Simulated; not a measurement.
# HfTaCN under changes of volume

One of the cells (11.570 Å³/atom); the others are scaled copies at fixed shape and fractional positions:

```
Ta Hf N C
1.0
     1.59696    0.92200    5.23866
    -1.59696    0.92200    5.23866
     0.00000   -1.84401    5.23866
Ta Hf N C
1 1 1 1
Direct
  0.25366 0.25366 0.25366
  0.74708 0.74708 0.74708
  0.50174 0.50174 0.50174
  0.99753 0.99753 0.99753
```

The cell comes from a database or a generator and needn't be the stable form of this composition.

| Item | Value |
| --- | --- |
| Program | unnamed code |
| Functional | PBEsol |
| Potentials or basis | built-in PAW |
| Cutoff | 420 eV (not typed: the program's choice for these potentials) |
| k mesh | 10 × 10 × 10 |
| Occupations | fermi-dirac, width 0.05 eV |
| Spin | no spin polarisation |

```csv
volume (Å³/atom),energy over the lowest point (meV/atom),pressure (GPa),largest force (eV/Å)
10.876,?,?,?
11.107,1.06,4.0,0.375
11.339,0.00,-2.4,0.262
11.570,7.67,-8.1,0.156
11.802,23.19,-13.3,0.115
12.033,45.79,-17.9,0.110
12.264,74.72,-22.0,0.124
```

What does the run at 10.876 Å³/atom give?

Energy over the lowest point 11.87 meV/atom; pressure 11.1 GPa; largest force 0.496 eV/Å.

Worked out: A Birch-Murnaghan fit of order 3 (a polynomial in V^(-2/3)) to the other rows has its minimum at 11.25 Å³/atom with B0 = V·E''(V) = 305 GPa and B' = 4.0 at fixed shape and positions, which overstates the stiffness. It gives 11.75 meV/atom at 10.876 Å³/atom, against the run's 11.87, and -dE/dV = 11.0 GPa, against 11.1.

Energies are extrapolated to zero smearing.

Caveats: the PAW data sets come from PBE, with cores solved anew for the run's functional, which leaves a small shift of forces and pressure.

Timing: 7 timed runs behind this (PBEsol single point; inputs of 4 atoms) took 13 to 24 s of wall time each (median 20 s), on one thread of Intel Xeon at 2.3 GHz. Launch command: `dft run input.yaml --threads 1 --pin off --max-ram 3584MiB --backend cpu --events-out ev --progress --plain --runs-dir out`. The hosts were shared with other jobs. The program was a development build.
